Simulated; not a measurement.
# Mg2Cd3O5: further runs on a relaxed guess, part 3 of 3

The task, for Mg2Cd3O5: see whether it has a gap, which orbitals make up the states near it and how charge is shared, tighten the relaxation and compute its phonons.

DFT PBE, scalar-relativistic, plane waves, PAW. The steps go on from the part before.

## (5) Changed: xc_grid 3, chi_scale 0.1

input.yaml

```yaml
crystal:
  lattice:
    - [-1.6333928831, 1.6333928831, 11.4843442112]
    - [1.6333928831, -1.6333928831, 11.4843442112]
    - [1.6333928831, 1.6333928831, -11.4843442112]
  atoms:
    - { symbol: Mg, position: [0.9023634709, 0.9023634709, 0.0] }
    - { symbol: Mg, position: [0.0976365291, 0.0976365291, 0.0] }
    - { symbol: Cd, position: [0.6987733676, 0.6987733676, 0.0] }
    - { symbol: Cd, position: [0.3012266324, 0.3012266324, 0.0] }
    - { symbol: Cd, position: [0.5, 0.5, 0.0] }
    - { symbol: O, position: [0.8073168436, 0.8073168436, 0.0] }
    - { symbol: O, position: [0.4012138859, 0.4012138859, 0.0] }
    - { symbol: O, position: [0.0, 0.0, 0.0] }
    - { symbol: O, position: [0.5987861141, 0.5987861141, 0.0] }
    - { symbol: O, position: [0.1926831564, 0.1926831564, 0.0] }
basis:
  ecutwfc: 420
  xc_grid: 3
kpoints:
  mp_grid: { grid: [16, 16, 16] }
hamiltonian:
  xc: pbe
scf:
  occupations: { method: gaussian, width: 0.01 }
  initial_density: { chi_scale: 0.1 }
output:
  forces: true
  eigenvalues: true
  stress: true
```

Started as:

```
$ dft run input.yaml --threads 4 --pin off --max-ram 8192MiB --backend cpu --events-out ev --progress --plain --runs-dir out
```

The log of the run, cut to the lines that bear on the results:

```text
Warning: RAYON_NUM_THREADS=4 ignored (pool sized by the plan → 4); use --threads N
[...]
Pseudopotentials: kind: paw
Pseudopotential: Mg, paw, valence charge 10, recommended cutoff 420 eV (normal), Mg.paw
Pseudopotential: Cd, paw, valence charge 20, recommended cutoff 420 eV (normal), Cd.paw
Pseudopotential: O, paw, valence charge 6, recommended cutoff 420 eV (normal), O.paw
Functional definition: PBE
[...]
Crystal: 10 atoms, lattice volume = 122.560 Å³
[...]
  atom   5  Cd     0.00000000     0.00000000     0.00000000
  atom   6  O     -0.00000000     0.00000000     0.00007101
  atom   7  O      0.00000000    -0.00000000     0.00023228
  atom   8  O      0.00000000    -0.00000000     0.00000000
[...]
--- Stress (GPa, compression-positive) ---
       -0.000486      -0.000000       0.000000
       -0.000000      -0.000486      -0.000000
        0.000000      -0.000000       0.000292
  P = ⅓ Tr σ = -0.0002 GPa (-0.002 kbar)
--- Band table (eV; the first three rows and the last of 349) ---
[...]
```

Wall time 1.7 min (4 threads of Intel Xeon at 2.50GHz (Skylake/Cascade Lake), shared host); peak memory 1.9 GiB.

```csv
run,ending,energy change,pressure (GPa),gap (eV),force (eV/Å),cycles,time
step 4,converged,0,0.0,0.15,0.00,-,6.5 min
variant,converged,0.0 meV/atom,0.0,0.15,0.00,12,1.7 min
```

Changing the numerical grids and start leaves the energy as it was (0.0 meV/atom).

## (6) Phonons at the zone centre

input.yaml

```yaml
crystal:
  lattice:
    - [-1.6333928831, 1.6333928831, 11.4843442112]
    - [1.6333928831, -1.6333928831, 11.4843442112]
    - [1.6333928831, 1.6333928831, -11.4843442112]
  atoms:
    - { symbol: Mg, position: [0.9023634709, 0.9023634709, 0.0] }
    - { symbol: Mg, position: [0.0976365291, 0.0976365291, 0.0] }
    - { symbol: Cd, position: [0.6987733676, 0.6987733676, 0.0] }
    - { symbol: Cd, position: [0.3012266324, 0.3012266324, 0.0] }
    - { symbol: Cd, position: [0.5, 0.5, 0.0] }
    - { symbol: O, position: [0.8073168436, 0.8073168436, 0.0] }
    - { symbol: O, position: [0.4012138859, 0.4012138859, 0.0] }
    - { symbol: O, position: [0.0, 0.0, 0.0] }
    - { symbol: O, position: [0.5987861141, 0.5987861141, 0.0] }
    - { symbol: O, position: [0.1926831564, 0.1926831564, 0.0] }
basis:
  ecutwfc: 420
kpoints:
  mp_grid: { grid: [16, 16, 16] }
hamiltonian:
  xc: pbe
scf:
  occupations: { method: gaussian, width: 0.01 }
output:
  eigenvalues: true
phonons:
  method: dfpt
  eigenvectors: true
```

Started as:

```
$ dft run input.yaml --threads 4 --pin off --max-ram 8192MiB --backend cpu --events-out ev --progress --plain --runs-dir out
```

The log of the run:

```text
Warning: RAYON_NUM_THREADS=4 ignored (pool sized by the plan → 4); use --threads N
zone centre: on kpoints.mp_grid the ground state, and the responses unless they are solved on pairs of k-points, stand on 621 of the mesh's 4096 k-points, reduced under 4 symmetry operations, with k and −k counted as one. Each operation leaves every solved displacement unchanged or reverses it
[... 10 set-up lines as earlier in the session ...]
Crystal: 10 atoms, lattice volume = 122.560 Å³
Basis set: ecut = 420 eV, 2443 PW (Γ), exchange–correlation on 160×160×160 points (8 copies of the dense FFT grid, shifted against one another)
Bands: 66, of which v1, the nominal top of the filled ones, is band 55 counted from 1 (54 counted from 0)
[... 1 set-up line as earlier in the session ...]
k-points: 621 of 4096 (irreducible under 4 space group operations, time reversal used)
[... 10 set-up lines as earlier in the session ...]
SCF iter   1: F=—  HF=-31451.545182 eV  |F-HF|=—  |Δ(HF+E_count)|=         —  Δρ=1.70e-3  dr2=6.76e-3  ethr=1.77e-3  ⟨swp⟩=6.1  Hψ=138450  notcnv=0  defer=316
preconditioner: auto → Resta (q_TF=auto, 2.680 Å⁻¹)  ε∞=5.2  [insulator: Δε(μ)=0.172 eV  Ē_g=13.630 eV  σ=0.010 eV  W_gap=1.00  n_scr=32 (ndim 8)  ℏωp=28.1 eV  f_vac=0.000  D(μ)=0.00/eV (n_scr^D=0)  ε∞_Penn≈5.2]
SCF iter   2: F=—  HF=-31451.545609 eV  |F-HF|=—  |Δ(HF+E_count)|=   4.27e-4  Δρ=7.54e-4  dr2=1.75e-3  ethr=6.15e-6  ⟨swp⟩=2.0  Hψ=72102  notcnv=0  defer=3657
SCF iter   3: F=—  HF=-31451.545331 eV  |F-HF|=—  |Δ(HF+E_count)|=   2.78e-4  Δρ=2.35e-4  dr2=1.22e-4  ethr=1.59e-6  ⟨swp⟩=2.0  Hψ=59133  notcnv=0  defer=3657
SCF iter   4: F=—  HF=-31451.545316 eV  |F-HF|=—  |Δ(HF+E_count)|=   1.50e-5  Δρ=8.41e-5  dr2=1.66e-5  ethr=1.10e-7  ⟨swp⟩=2.0  Hψ=54987  notcnv=0  defer=3657
SCF iter   5: F=—  HF=-31451.545307 eV  |F-HF|=—  |Δ(HF+E_count)|=   8.12e-6  Δρ=2.65e-5  dr2=1.13e-6  ethr=1.50e-8  ⟨swp⟩=2.9  Hψ=69861  notcnv=0  defer=3657
SCF iter   6: F=—  HF=-31451.545364 eV  |F-HF|=—  |Δ(HF+E_count)|=   5.63e-5  Δρ=9.12e-6  dr2=1.25e-7  ethr=1.03e-9  ⟨swp⟩=2.3  Hψ=56584  notcnv=0  defer=3657
SCF iter   7: F=—  HF=-31451.545364 eV  |F-HF|=—  |Δ(HF+E_count)|=   9.38e-9  Δρ=2.09e-6  dr2=6.66e-9  ethr=1.14e-10  ⟨swp⟩=2.1  Hψ=60929  notcnv=0  defer=3657
SCF iter   8: F=—  HF=-31451.545364 eV  |F-HF|=—  |Δ(HF+E_count)|=  4.47e-10  Δρ=5.59e-7  dr2=3.97e-10  ethr=6.05e-12  ⟨swp⟩=2.1  Hψ=58664  notcnv=0  defer=3657
SCF iter   9: F=—  HF=-31451.545364 eV  |F-HF|=—  |Δ(HF+E_count)|=  9.82e-11  Δρ=2.25e-7  dr2=4.56e-11  ethr=1.00e-12  ⟨swp⟩=2.8  Hψ=68095  notcnv=0  defer=3657
SCF iter  10: F=-31451.545364 eV  HF=-31451.545364 eV  |F-HF|=3.64e-12  |Δ(HF+E_count)|=  1.09e-11  Δρ=7.39e-8  dr2=5.43e-12  ethr=1.00e-12  ⟨swp⟩=9.9  Hψ=198409  notcnv=0
SCF 1 converged in 10 iterations: F = -31451.545364 eV  dr2 = 5.43e-12
DFPT response loops at Γ: preconditioner auto → Resta (q_TF=auto, 2.680 Å⁻¹)  ε∞=20.0 (no band partly filled); β = 1.00, the filter's whole step (`scf.mixing.beta` (0.50) is not read by the response loops at its default; to damp them type it under 1.00, their step now; it binds the ground state too); Broyden in place of MSR1
the response loops of the zone centre start from zero, take more passes and end by a threshold: the memory limit or budget leaves too little room for the subspace of the ground state's own states beside the solves, or none could be made (phonons.method)
```

It took 58 min on 4 threads of Intel Xeon at 2.50GHz (Skylake/Cascade Lake), shared host.

It was stopped at the time limit.

## (7) Outcome

This closing draws on all 3 parts.

| quantity | value |
| --- | --- |
| gap | 0.14 eV, indirect on the path |
| Bader charges | Mg +1.72, Cd +1.15 to +1.17, O -1.52 to -1.27 e |

In words: The gap is 0.14 eV, with the valence top at N and the conduction bottom at Γ on the path. Of the projected weight, the top eV of the valence band is O 2p (86 %), and the lowest eV of the conduction band Cd 5s (41 %) and O 2p (28 %). Bader charges of up to 1.7 e point to polar bonding.
